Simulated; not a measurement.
# InSb: a line through a two-coordinate scan, part 2 of 2

Aim: follow the energy of InSb (I-4m2, No. 119; 2 atoms in the cell) along one coordinate, normal strain along z, with the other held at engineering shear strain xy = −7 %.

DFT PBEsol, scalar-relativistic, plane waves, PAW.

### Step 7. Variant: xc_grid 2, n_extra_bands 16

input.yaml reads:

```yaml
crystal:
  lattice:
    - [-2.8013642939, 2.8013642939, 1.584917278]
    - [2.8013642939, -2.8013642939, 1.584917278]
    - [3.0045720665, 3.0045720665, -1.584917278]
  atoms:
    - { symbol: In, position: [0.25, 0.75, 0.5] }
    - { symbol: Sb, position: [0.0, 0.0, 0.0] }
basis:
  ecutwfc: 420
  xc_grid: 2
kpoints:
  mp_grid: { grid: [16, 16, 16] }
hamiltonian:
  xc: pbesol
  pseudopotentials: { kind: paw, paw: { folder: soft_1 } }
scf:
  occupations: { method: gaussian, width: 0.15 }
  n_extra_bands: 16
output:
  forces: true
  eigenvalues: true
  stress: true
```

Command:

```console
$ dft run input.yaml --threads 1 --pin off --max-ram 2048MiB --backend cpu --events-out ev --progress --plain --runs-dir out
```

The log of the run, cut to the lines that bear on the results:

```text
Warning: <dir> the record states the generating functional pbe (its physics header spells it `PBE`), which answers neither for hamiltonian.xc's functional nor for the pbesol family's — results may be inconsistent (PPs are generated against a specific XC)
[...]
Warning: RAYON_NUM_THREADS=1 ignored (pool sized by the plan → 1); use --threads N
scf.n_extra_bands = 16 over 14 filled bands (N_el = 28.0): the run solves 30 bands
[...]
Pseudopotentials: kind: paw
Pseudopotential: In, paw, valence charge 13, recommended cutoff 420 eV (normal), <dir>
Pseudopotential: Sb, paw, valence charge 15, recommended cutoff 420 eV (normal), <dir>
Functional definition: PBEsol
[...]
Crystal: 2 atoms, lattice volume = 53.360 Å³
Basis set: ecut = 420 eV, 1035 PW (Γ), exchange–correlation on 60×60×64 points (8 copies of the dense FFT grid, shifted against one another)
Bands: 30, of which v1, the nominal top of the filled ones, is band 14 counted from 1 (13 counted from 0)
Symmetry: 4 space group operations
Space group: F222 (ITA 22), of the structure as read, at distance tolerance 3.8e-5 Å
k-points: 621 of 4096 (time reversal used)
[...]
SCF iter   1: F=—  HF=-11933.710712 eV  |F-HF|=—  |Δ(HF+E_count)|=         —  Δρ=1.76e-2  dr2=2.00e-1  ethr=3.10e-3  ⟨swp⟩=6.2  Hψ=97883  notcnv=0  defer=3062
[...]
SCF iter   7: F=-11933.645842 eV  HF=-11933.645842 eV  |F-HF|=3.68e-8  |Δ(HF+E_count)|=   9.17e-8  Δρ=7.16e-6  dr2=6.33e-8  ethr=3.57e-10  ⟨swp⟩=13.1  Hψ=124725  notcnv=0
[...]
SCF converged after 7 iterations
Free energy (F): -11933.645842 eV
[...]
E sigma→0 (E₀):  -11933.641236 eV
Entropy (-TS):   -0.009211 eV (-4.606 meV/atom)
Fermi energy:    10.737243 eV
[...]
--- Forces (eV/Å), atoms counted from 1 ---
  atom   1  In    -0.00000000     0.00000000     0.00000000
  atom   2  Sb     0.00000000     0.00000000    -0.00000000
[...]
--- Stress (GPa, compression-positive) ---
        0.379751      -2.052996       0.000000
       -2.052996       0.379751       0.000000
        0.000000       0.000000      -0.226222
  P = ⅓ Tr σ = 0.1778 GPa (1.778 kbar)
--- Band table (eV; the first three rows and the last of 621) ---
[...]
```

It took 2.4 min on 1 thread of Arm Neoverse N1, shared host; peak memory 1.1 GiB.

| run | ending | energy change | pressure (GPa) | gap (eV) | force (eV/Å) | cycles | time |
| --- | --- | --- | --- | --- | --- | --- | --- |
| step 6 | converged | 0 | 0.2 | 0.00 | 0.00 | 7 | 97 s |
| variant | converged | 0.0 meV/atom | 0.2 | 0.00 | 0.00 | 7 | 2.4 min |

Energy and cycle count are those of the reference, so the change (band count) left the result and the number of cycles as they were. Cost: 2.4 min against 97 s.

### Step 8. Point (−7 %, 7.5 %)

input.yaml reads:

```yaml
crystal:
  lattice:
    - [-2.8013642939, 2.8013642939, 1.7037860738]
    - [2.8013642939, -2.8013642939, 1.7037860738]
    - [3.0045720665, 3.0045720665, -1.7037860738]
  atoms:
    - { symbol: In, position: [0.25, 0.75, 0.5] }
    - { symbol: Sb, position: [0.0, 0.0, 0.0] }
basis:
  ecutwfc: 420
kpoints:
  mp_grid: { grid: [16, 16, 16] }
hamiltonian:
  xc: pbesol
  pseudopotentials: { kind: paw, paw: { folder: soft_1 } }
scf:
  occupations: { method: gaussian, width: 0.15 }
output:
  forces: true
  stress: true
  eigenvalues: true
```

Command:

```console
$ dft run input.yaml --threads 1 --pin off --max-ram 2048MiB --backend cpu --events-out ev --progress --plain --runs-dir out
```

The log of the run, cut to the lines that bear on the results:

```text
Warning: <dir> the record states the generating functional pbe (its physics header spells it `PBE`), which answers neither for hamiltonian.xc's functional nor for the pbesol family's — results may be inconsistent (PPs are generated against a specific XC)
[...]
Warning: RAYON_NUM_THREADS=1 ignored (pool sized by the plan → 1); use --threads N
[...]
[... 4 set-up lines as earlier in the session ...]
[...]
Crystal: 2 atoms, lattice volume = 57.362 Å³
Basis set: ecut = 420 eV, 1119 PW (Γ), exchange–correlation on 60×60×64 points (8 copies of the dense FFT grid, shifted against one another)
Bands: 18, of which v1, the nominal top of the filled ones, is band 14 counted from 1 (13 counted from 0)
[... 1 set-up line as earlier in the session ...]
Space group: F222 (ITA 22), of the structure as read, at distance tolerance 3.9e-5 Å
k-points: 621 of 4096 (time reversal used)
[...]
SCF iter   1: F=—  HF=-11933.643679 eV  |F-HF|=—  |Δ(HF+E_count)|=         —  Δρ=1.69e-2  dr2=1.90e-1  ethr=3.10e-3  ⟨swp⟩=5.8  Hψ=57289  notcnv=0
[...]
SCF iter   7: F=-11933.578880 eV  HF=-11933.578880 eV  |F-HF|=2.06e-8  |Δ(HF+E_count)|=   3.30e-9  Δρ=7.50e-6  dr2=6.46e-8  ethr=3.57e-10  ⟨swp⟩=7.5  Hψ=53341  notcnv=0
[...]
SCF converged after 7 iterations
Free energy (F): -11933.578880 eV
[...]
E sigma→0 (E₀):  -11933.573913 eV
Entropy (-TS):   -0.009934 eV (-4.967 meV/atom)
Fermi energy:    9.642546 eV
[...]
--- Forces (eV/Å), atoms counted from 1 ---
  atom   1  In    -0.00000000     0.00000000     0.00000000
  atom   2  Sb     0.00000000     0.00000000     0.00000000
[...]
--- Stress (GPa, compression-positive) ---
       -1.901856      -2.041442       0.000000
       -2.041442      -1.901856      -0.000000
        0.000000      -0.000000      -4.513612
  P = ⅓ Tr σ = -2.7724 GPa (-27.724 kbar)
--- Band table (eV; the first three rows and the last of 621) ---
  k-point 0: bands = ["-19.1973", "-19.1531", "-19.1413", "-19.1331", "-19.1257", "-4.9429", "-4.7884", "-4.7867", "-4.7428", "-4.7288", "-1.5019", "6.8294", "7.4719", "8.4217", "13.2730", "13.2837", "16.2914", "16.4877"]
[...]
```

It took 97 s on 1 thread of Arm Neoverse N1, shared host; peak memory 0.84 GiB.

On the map this point reads 46 meV/atom.

### Step 9. Point (−7 %, 15.0 %)

Changes to input.yaml since step 8:

```diff
@@ -2,5 +2,5 @@
   lattice:
-    - [-2.8013642939, 2.8013642939, 1.7037860738]
-    - [2.8013642939, -2.8013642939, 1.7037860738]
-    - [3.0045720665, 3.0045720665, -1.7037860738]
+    - [-2.8013642939, 2.8013642939, 1.8226548697]
+    - [2.8013642939, -2.8013642939, 1.8226548697]
+    - [3.0045720665, 3.0045720665, -1.8226548697]
   atoms:
```

Command:

```console
$ dft run input.yaml --threads 1 --pin off --max-ram 2048MiB --backend cpu --events-out ev --progress --plain --runs-dir out
```

The log of the run, cut to the lines that bear on the results:

```text
Warning: <dir> the record states the generating functional pbe (its physics header spells it `PBE`), which answers neither for hamiltonian.xc's functional nor for the pbesol family's — results may be inconsistent (PPs are generated against a specific XC)
[...]
Warning: RAYON_NUM_THREADS=1 ignored (pool sized by the plan → 1); use --threads N
[...]
[... 4 set-up lines as earlier in the session ...]
[...]
Crystal: 2 atoms, lattice volume = 61.364 Å³
Basis set: ecut = 420 eV, 1217 PW (Γ), exchange–correlation on 60×60×64 points (8 copies of the dense FFT grid, shifted against one another)
Bands: 18, of which v1, the nominal top of the filled ones, is band 14 counted from 1 (13 counted from 0)
[... 2 set-up lines as earlier in the session ...]
k-points: 621 of 4096 (time reversal used)
[...]
SCF iter   1: F=—  HF=-11933.508077 eV  |F-HF|=—  |Δ(HF+E_count)|=         —  Δρ=1.63e-2  dr2=1.86e-1  ethr=3.10e-3  ⟨swp⟩=5.8  Hψ=57145  notcnv=0
[...]
SCF iter   8: F=-11933.443269 eV  HF=-11933.443269 eV  |F-HF|=2.53e-9  |Δ(HF+E_count)|=   4.74e-8  Δρ=3.31e-6  dr2=1.33e-8  ethr=3.57e-10  ⟨swp⟩=6.3  Hψ=48579  notcnv=0
[...]
SCF converged after 8 iterations
Free energy (F): -11933.443269 eV
[...]
E sigma→0 (E₀):  -11933.437566 eV
Entropy (-TS):   -0.011406 eV (-5.703 meV/atom)
Fermi energy:    8.715555 eV
[...]
--- Forces (eV/Å), atoms counted from 1 ---
  atom   1  In     0.00000000     0.00000000     0.00000000
  atom   2  Sb     0.00000000     0.00000000     0.00000000
[...]
--- Stress (GPa, compression-positive) ---
       -3.487379      -1.830609       0.000000
       -1.830609      -3.487379       0.000000
        0.000000       0.000000      -5.991139
  P = ⅓ Tr σ = -4.3220 GPa (-43.220 kbar)
--- Band table (eV; the first three rows and the last of 621) ---
  k-point 0: bands = ["-20.0695", "-20.0473", "-20.0397", "-20.0245", "-20.0176", "-5.7824", "-5.6808", "-5.6745", "-5.6709", "-5.6567", "-2.0274", "6.1884", "6.8815", "7.7951", "11.4025", "12.6567", "15.0045", "15.1039"]
[...]
```

Wall time 1.9 min (1 thread of Arm Neoverse N1, shared host); peak memory 0.88 GiB.

That is 114 meV/atom from the zero.

### Step 10. Results

This closing draws on all 2 parts.

```
normal strain along z (%)  step  energy (meV/atom)  slope (meV/atom per %)  pressure (GPa)
                    −15.0     3                336                     −58            17.3
                     −7.5     5                 68                     −18             5.8
                      0.0     6                 12                       0             0.2
                      7.5     8                 46                       8            −2.8
                     15.0     9                114                      10            −4.3
```

Energies count from the relaxed crystal. Slopes come from the forces (and the stress, where the cell changes), not from differences of energies.

| run | outcome |
| --- | --- |
| step 4, run with chi_scale 0.0 (against step 3) | 0.0 meV/atom |
| step 7, run with xc_grid 2, n_extra_bands 16 (against step 6) | 0.0 meV/atom |

What this shows: Along the line the energy is lowest at 0.0 %, 12 meV/atom from the zero. A fit to energies and slopes at the lowest point and its two neighbours puts the minimum at −0.26 %, with a curvature of about 1.5 meV/atom per %². Divided by the reference volume, that is a stiffness of about 90 GPa for this pattern of strain. The well is lopsided: two grid steps out, the energy rises by 324 meV/atom towards smaller values and 101 meV/atom towards larger ones. The highest point computed, at −15.0 %, lies 324 meV/atom above the lowest. This is one cut through a surface in two coordinates; the map's lowest point lies off it. The runs treat Sb without spin-orbit coupling.
